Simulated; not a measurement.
**NbW: single points about a listed cell**

Aim: see how energy, forces, stress and gap of NbW answer to moves of single atoms, random distortions, further strains and shifts. Nothing is relaxed unless a step says so.

Program: an electronic-structure code. Level of theory: DFT PBEsol, scalar-relativistic, plane waves, PAW. These are calculated values, not measurements.

## Step 1: The starting structure

It takes space group Cmmm (No. 65, orthorhombic). Conventional cell: a = 3.235 Å, b = 4.547 Å, c = 4.598 Å, α = 90.00°, β = 90.00°, γ = 90.00°. Nb (site symmetry mmm) has 4 Nb at 2.79 Å and 4 W at 2.81 Å as nearest neighbours. Around W (site symmetry mmm) lie 4 W at 2.79 Å and 4 Nb at 2.81 Å.

Structure file:

```
CELL_PARAMETERS angstrom
1.61743 -2.27363 0.00000
1.61743 2.27363 0.00000
0.00000 0.00000 4.59849
ATOMIC_POSITIONS crystal
Nb 0.00000 0.00000 0.00000
W 0.50000 0.50000 0.50000
```

The structure comes from the Materials Project (structure only).

## Step 2: One atom moved

What differs from the listed cell: atom 1 (Nb) moved by 0.04 Å.

Input file input.yaml:

```yaml
crystal:
  lattice:
    - [1.61742925, -2.2736268592, 0.0]
    - [1.61742925, 2.2736268592, 0.0]
    - [0.0, 0.0, 4.5984946638]
  atoms:
    - { symbol: Nb, position: [-0.0094603093, -0.0096626292, -0.0071066735] }
    - { symbol: W, position: [0.5, 0.5, 0.5] }
basis:
  ecutwfc: 420
kpoints:
  mp_grid: { grid: [14, 14, 8] }
hamiltonian:
  xc: pbesol
scf:
  occupations: { method: gaussian, width: 0.1 }
output:
  forces: true
  stress: true
  eigenvalues: true
```

Output, cut to the lines that bear on the results:

```text
Warning: RAYON_NUM_THREADS=1 ignored (pool sized by the plan → 1); use --threads N
[...]
Pseudopotentials: kind: paw
Pseudopotential: Nb, paw, valence charge 13, recommended cutoff 420 eV (normal), Nb.paw
Pseudopotential: W, paw, valence charge 14, recommended cutoff 420 eV (normal), W.paw
Functional definition: PBEsol
[...]
Crystal: 2 atoms, lattice volume = 33.821 Å³
Basis set: ecut = 420 eV, 649 PW (Γ), exchange–correlation on 40×40×64 points (8 copies of the dense FFT grid, shifted against one another)
Bands: 18, of which v1, the nominal top of the filled ones, is band 14 counted from 1 (13 counted from 0)
Symmetry: 1 space group operations
Space group: P1 (ITA 1), of the structure as read, at distance tolerance 3.2e-5 Å
k-points: 788 of 1568 (time reversal used)
[...]
SCF iter   1: F=—  HF=-14752.092151 eV  |F-HF|=—  |Δ(HF+E_count)|=         —  Δρ=3.71e-3  dr2=6.28e-3  ethr=1.77e-3  ⟨swp⟩=5.0  Hψ=61273  notcnv=0
[...]
SCF iter   7: F=-14752.092272 eV  HF=-14752.092272 eV  |F-HF|=5.56e-9  |Δ(HF+E_count)|=   4.40e-8  Δρ=5.21e-6  dr2=9.18e-9  ethr=3.70e-10  ⟨swp⟩=5.1  Hψ=49818  notcnv=0
[...]
SCF converged after 7 iterations
Free energy (F): -14752.092272 eV
[...]
E sigma→0 (E₀):  -14752.088690 eV
Entropy (-TS):   -0.007165 eV (-3.582 meV/atom)
Fermi energy:    19.601367 eV
[...]
--- Forces (eV/Å), atoms counted from 1 ---
  atom   1  Nb     0.21410566     0.00268318     0.34438412
  atom   2  W     -0.21410632    -0.00268317    -0.34432965
[...]
--- Stress (GPa, compression-positive) ---
       -6.518261      -0.000624       0.038929
       -0.000624      -6.458679       0.001401
        0.038930       0.001401      -6.938731
  P = ⅓ Tr σ = -6.6386 GPa (-66.386 kbar)
--- Band table (eV; the first three rows and the last of 788) ---
  k-point 0: bands = ["-53.7699", "-34.5138", "-18.0878", "-17.6983", "-17.5004", "-10.6149", "-10.0734", "-9.8385", "11.9903", "15.1394", "17.2366", "19.4860", "19.5092", "19.5829", "21.3922", "22.4132", "22.5531", "23.0315"]
[...]
```

It took 62 s on 1 thread of an Arm CPU, shared host; peak memory 0.73 GiB.

Sizes of the forces (eV/Å): Nb1 0.41, W2 0.41.

## Step 3: A distortion of lower symmetry

What differs from the listed cell: strain xx, yy, zz, yz, xz, xy = -0.7, -1.5, -4.1, +0.0, +0.0, +0.0 %; atoms moved by 0.10 Å root mean square, at most 0.10 Å.

Input file input.yaml:

```yaml
crystal:
  lattice:
    - [1.6055896679, -2.2403182257, 0.0003720087]
    - [1.6055896679, 2.2403182257, 0.0003720087]
    - [0.0010576538, 0.0, 4.4100023675]
  atoms:
    - { symbol: Nb, position: [0.0219912954, -0.0219912954, 0.0] }
    - { symbol: W, position: [0.4780087046, 0.5219912954, 0.5] }
basis:
  ecutwfc: 420
kpoints:
  mp_grid: { grid: [14, 14, 8] }
hamiltonian:
  xc: pbesol
scf:
  occupations: { method: gaussian, width: 0.1 }
output:
  forces: true
  stress: true
  eigenvalues: true
```

Output, cut to the lines that bear on the results:

```text
Warning: RAYON_NUM_THREADS=1 ignored (pool sized by the plan → 1); use --threads N
[...]
[... 4 set-up lines as earlier in the session ...]
[...]
Crystal: 2 atoms, lattice volume = 31.726 Å³
Basis set: ecut = 420 eV, 633 PW (Γ), exchange–correlation on 40×40×60 points (8 copies of the dense FFT grid, shifted against one another)
Bands: 18, of which v1, the nominal top of the filled ones, is band 14 counted from 1 (13 counted from 0)
Symmetry: 2 space group operations
Space group: C2 (ITA 5), of the structure as read, at distance tolerance 3.2e-5 Å
k-points: 429 of 1568 (time reversal used)
[...]
SCF iter   1: F=—  HF=-14751.936104 eV  |F-HF|=—  |Δ(HF+E_count)|=         —  Δρ=3.75e-3  dr2=2.22e-3  ethr=1.77e-3  ⟨swp⟩=5.0  Hψ=33972  notcnv=0
[...]
SCF iter   6: F=-14751.936416 eV  HF=-14751.936416 eV  |F-HF|=1.51e-9  |Δ(HF+E_count)|=   1.12e-8  Δρ=2.75e-6  dr2=2.11e-9  ethr=1.45e-10  ⟨swp⟩=2.8  Hψ=28353  notcnv=0
[...]
SCF converged after 6 iterations
Free energy (F): -14751.936416 eV
[...]
E sigma→0 (E₀):  -14751.933165 eV
Entropy (-TS):   -0.006503 eV (-3.251 meV/atom)
Fermi energy:    21.177442 eV
[...]
--- Forces (eV/Å), atoms counted from 1 ---
  atom   1  Nb    -0.00000000     1.38279289    -0.00000000
  atom   2  W      0.00000000    -1.38279155     0.00000000
[...]
--- Stress (GPa, compression-positive) ---
        6.864691       0.000000      -0.040329
        0.000000       8.123128      -0.000000
       -0.040329      -0.000000      17.340454
  P = ⅓ Tr σ = 10.7761 GPa (107.761 kbar)
--- Band table (eV; the first three rows and the last of 429) ---
  k-point 0: bands = ["-52.1449", "-32.9007", "-16.5451", "-16.0837", "-15.8596", "-9.0100", "-8.4245", "-8.1607", "13.2647", "16.3055", "18.4002", "20.8130", "20.9929", "21.2446", "23.5415", "23.9073", "24.1418", "24.7615"]
[...]
```

Run time: 31 s. Hardware: 1 thread of an Arm CPU, shared host; peak memory 0.52 GiB.

## Step 4: A random distortion, cell strained

Against the listed cell: strain xx, yy, zz, yz, xz, xy = +3.9, +4.7, +4.6, +0.1, +0.2, -0.1 %; atoms moved by 0.25 Å root mean square, at most 0.25 Å.

Input file input.yaml:

```yaml
crystal:
  lattice:
    - [1.6832684864, -2.382352082, 0.0006178811]
    - [1.6768113861, 2.3777585829, 0.0069840363]
    - [0.0108064625, 0.0064378925, 4.8082320054]
  atoms:
    - { symbol: Nb, position: [0.0618526067, 0.061874598, 0.0325867509] }
    - { symbol: W, position: [0.4381473933, 0.438125402, 0.4674132491] }
basis:
  ecutwfc: 420
kpoints:
  mp_grid: { grid: [14, 14, 8] }
hamiltonian:
  xc: pbesol
scf:
  occupations: { method: gaussian, width: 0.1 }
output:
  forces: true
  stress: true
  eigenvalues: true
  populations: true
```

Output, cut to the lines that bear on the results:

```text
Warning: RAYON_NUM_THREADS=1 ignored (pool sized by the plan → 1); use --threads N
[...]
[... 4 set-up lines as earlier in the session ...]
[...]
Crystal: 2 atoms, lattice volume = 38.452 Å³
Basis set: ecut = 420 eV, 753 PW (Γ), exchange–correlation on 40×40×72 points (8 copies of the dense FFT grid, shifted against one another)
Bands: 18, of which v1, the nominal top of the filled ones, is band 14 counted from 1 (13 counted from 0)
[... 1 set-up line as earlier in the session ...]
Space group: P1 (ITA 1), of the structure as read, at distance tolerance 3.4e-5 Å
k-points: 788 of 1568 (time reversal used)
[...]
SCF converged after 7 iterations
Free energy (F): -14750.915594 eV
[...]
E sigma→0 (E₀):  -14750.910117 eV
Entropy (-TS):   -0.010953 eV (-5.477 meV/atom)
Fermi energy:    16.962600 eV
[...]
--- Forces (eV/Å), atoms counted from 1 ---
  atom   1  Nb    -1.71859392     0.01304683    -1.99044888
  atom   2  W      1.71862566    -0.01304716     1.99064035
[...]
--- Stress (GPa, compression-positive) ---
      -16.771892       0.051315       4.417911
        0.051315     -22.385433      -0.103058
        4.417912      -0.103058     -10.452498
  P = ⅓ Tr σ = -16.5366 GPa (-165.366 kbar)
--- Band table (eV; the first three rows and the last of 788) ---
  k-point 0: bands = ["-56.6127", "-37.4010", "-20.9050", "-20.6480", "-20.4858", "-13.4838", "-13.1318", "-12.9501", "9.8223", "12.9746", "14.9414", "15.9203", "16.5845", "17.3425", "18.6759", "19.3208", "19.4534", "19.8586"]
[...]
--- Löwdin populations: 2 sites ---
  site symbol       q [e]
     0     Nb     13.0589
     1      W     13.7691
  spilling = 0.006369 (of n_electrons = 27.000000)
```

It took 97 s on 1 thread of an Arm CPU, shared host; peak memory 0.76 GiB.

Per atom:

```tsv
atom	Löwdin electrons
Nb1	13.06
W2	13.77
```

The Löwdin counts miss 0.17 of the 27 electrons, which the atomic orbitals do not span, so they are no charges.

## Step 5: A random distortion, cell strained

Against the listed cell: strain xx, yy, zz, yz, xz, xy = +5.2, +2.0, +7.7, +0.3, +0.2, -0.4 %; atoms moved by 0.25 Å root mean square, at most 0.25 Å.

Input file input.yaml:

```yaml
crystal:
  lattice:
    - [1.7116124548, -2.3255480436, -0.0040878864]
    - [1.692332099, 2.3118322435, 0.0097812374]
    - [0.0080933506, 0.0140254087, 4.9542801959]
  atoms:
    - { symbol: Nb, position: [0.0483416735, -0.0568119049, 0.015609456] }
    - { symbol: W, position: [0.4516583265, 0.5568119049, 0.484390544] }
basis:
  ecutwfc: 420
kpoints:
  mp_grid: { grid: [14, 14, 8] }
hamiltonian:
  xc: pbesol
scf:
  occupations: { method: gaussian, width: 0.1 }
output:
  forces: true
  stress: true
  eigenvalues: true
```

Output, cut to the lines that bear on the results:

```text
Warning: RAYON_NUM_THREADS=1 ignored (pool sized by the plan → 1); use --threads N
[...]
[... 4 set-up lines as earlier in the session ...]
[...]
Crystal: 2 atoms, lattice volume = 39.102 Å³
Basis set: ecut = 420 eV, 775 PW (Γ), exchange–correlation on 40×40×72 points (8 copies of the dense FFT grid, shifted against one another)
Bands: 18, of which v1, the nominal top of the filled ones, is band 14 counted from 1 (13 counted from 0)
[... 2 set-up lines as earlier in the session ...]
k-points: 788 of 1568 (time reversal used)
[...]
SCF iter   1: F=—  HF=-14751.019290 eV  |F-HF|=—  |Δ(HF+E_count)|=         —  Δρ=5.83e-3  dr2=1.86e-2  ethr=1.77e-3  ⟨swp⟩=5.0  Hψ=60273  notcnv=0
[...]
SCF iter   7: F=-14751.018357 eV  HF=-14751.018357 eV  |F-HF|=2.96e-8  |Δ(HF+E_count)|=   9.52e-8  Δρ=7.12e-6  dr2=3.88e-8  ethr=3.70e-10  ⟨swp⟩=4.0  Hψ=56505  notcnv=0
[...]
SCF converged after 7 iterations
Free energy (F): -14751.018357 eV
[...]
E sigma→0 (E₀):  -14751.012621 eV
Entropy (-TS):   -0.011472 eV (-5.736 meV/atom)
Fermi energy:    16.665702 eV
[...]
--- Forces (eV/Å), atoms counted from 1 ---
  atom   1  Nb     0.06824704     1.13051559    -0.92397938
  atom   2  W     -0.06824840    -1.13052233     0.92406956
[...]
--- Stress (GPa, compression-positive) ---
      -26.158915       0.055011      -0.085622
        0.055011     -30.345064      -1.969720
       -0.085622      -1.969720     -20.768066
  P = ⅓ Tr σ = -25.7573 GPa (-257.573 kbar)
--- Band table (eV; the first three rows and the last of 788) ---
  k-point 0: bands = ["-57.1167", "-37.8730", "-21.3113", "-21.0772", "-20.9105", "-13.9508", "-13.5386", "-13.3445", "9.4723", "12.6189", "14.5228", "15.8711", "16.5047", "17.3109", "17.6531", "18.5280", "18.9633", "19.6304"]
[...]
```

Wall time 71 s (1 thread of an Arm CPU, shared host); peak memory 0.78 GiB.

## Step 6: One atom moved

Against the listed cell: atom 2 (W) moved by 0.38 Å.

Input file input.yaml:

```yaml
crystal:
  lattice:
    - [1.61742925, -2.2736268592, 0.0]
    - [1.61742925, 2.2736268592, 0.0]
    - [0.0, 0.0, 4.5984946638]
  atoms:
    - { symbol: Nb, position: [0.0, 0.0, 0.0] }
    - { symbol: W, position: [0.6159246996, 0.6159246996, 0.5] }
basis:
  ecutwfc: 420
kpoints:
  mp_grid: { grid: [14, 14, 8] }
hamiltonian:
  xc: pbesol
scf:
  occupations: { method: gaussian, width: 0.1 }
output:
  forces: true
  stress: true
  eigenvalues: true
```

Output, cut to the lines that bear on the results:

```text
Warning: RAYON_NUM_THREADS=1 ignored (pool sized by the plan → 1); use --threads N
[...]
[... 4 set-up lines as earlier in the session ...]
[...]
Crystal: 2 atoms, lattice volume = 33.821 Å³
Basis set: ecut = 420 eV, 649 PW (Γ), exchange–correlation on 40×40×64 points (8 copies of the dense FFT grid, shifted against one another)
Bands: 18, of which v1, the nominal top of the filled ones, is band 14 counted from 1 (13 counted from 0)
Symmetry: 4 space group operations
Space group: Amm2 (ITA 38), of the structure as read, at distance tolerance 3.2e-5 Å
k-points: 285 of 1568 (time reversal used)
[...]
the search or the solves at the SCF's close seem to have found levels that the self-consistency loop had missed (the run counts 2). By its estimate they hold under 1e-12 electrons; where the run keeps them, the occupations were computed again with them
[...]
SCF converged after 7 iterations
Free energy (F): -14751.669465 eV
[...]
E sigma→0 (E₀):  -14751.664579 eV
Entropy (-TS):   -0.009772 eV (-4.886 meV/atom)
Fermi energy:    19.677449 eV
[...]
--- Forces (eV/Å), atoms counted from 1 ---
  atom   1  Nb     2.02208884     0.00000000     0.00000000
  atom   2  W     -2.02208510     0.00000000     0.00000000
[...]
--- Stress (GPa, compression-positive) ---
       -3.549274       0.000000       0.000000
        0.000000      -6.848045       0.000000
        0.000000       0.000000       3.710533
  P = ⅓ Tr σ = -2.2289 GPa (-22.289 kbar)
--- Band table (eV; the first three rows and the last of 285) ---
  k-point 0: bands = ["-53.7160", "-34.4964", "-18.0794", "-17.6796", "-17.4499", "-10.5967", "-10.0870", "-9.8082", "12.0241", "15.3613", "17.4280", "19.1351", "19.1773", "19.9697", "21.5195", "22.2283", "22.6511", "22.9454"]
[...]
```

It took 30 s on 1 thread of an Arm CPU, shared host; peak memory 0.46 GiB.

## Step 7: Summary of results

| step | case | energy (meV/atom) | pressure (GPa) | largest force (eV/Å) | gap on the mesh (eV) |
| --- | --- | --- | --- | --- | --- |
| 2 | one atom moved | +0.0 | -6.6 | 0.41 | 0.00 |
| 3 | a distortion of lower symmetry | +77.8 | 10.8 | 1.38 | 0.00 |
| 4 | a random distortion, cell strained | +589.3 | -16.5 | 2.63 | 0.00 |
| 5 | a random distortion, cell strained | +538.0 | -25.8 | 1.46 | 0.00 |
| 6 | one atom moved | +212.1 | -2.2 | 2.02 | 0.00 |

Energies are counted from step 2, with the smearing taken to zero. A gap of 0.00 means none on the mesh at this level.

**Reading.** Among the distorted cells of the listed formula and level the largest force, 2.63 eV/Å, comes in step 4, shared by 2 atoms. The pressure is 10.8 GPa in the smallest cell and -25.8 GPa in the largest; between them shape and moved atoms count too. The distorted cells of the listed formula and level show no gap on the mesh. Spin-orbit coupling is left out for W.
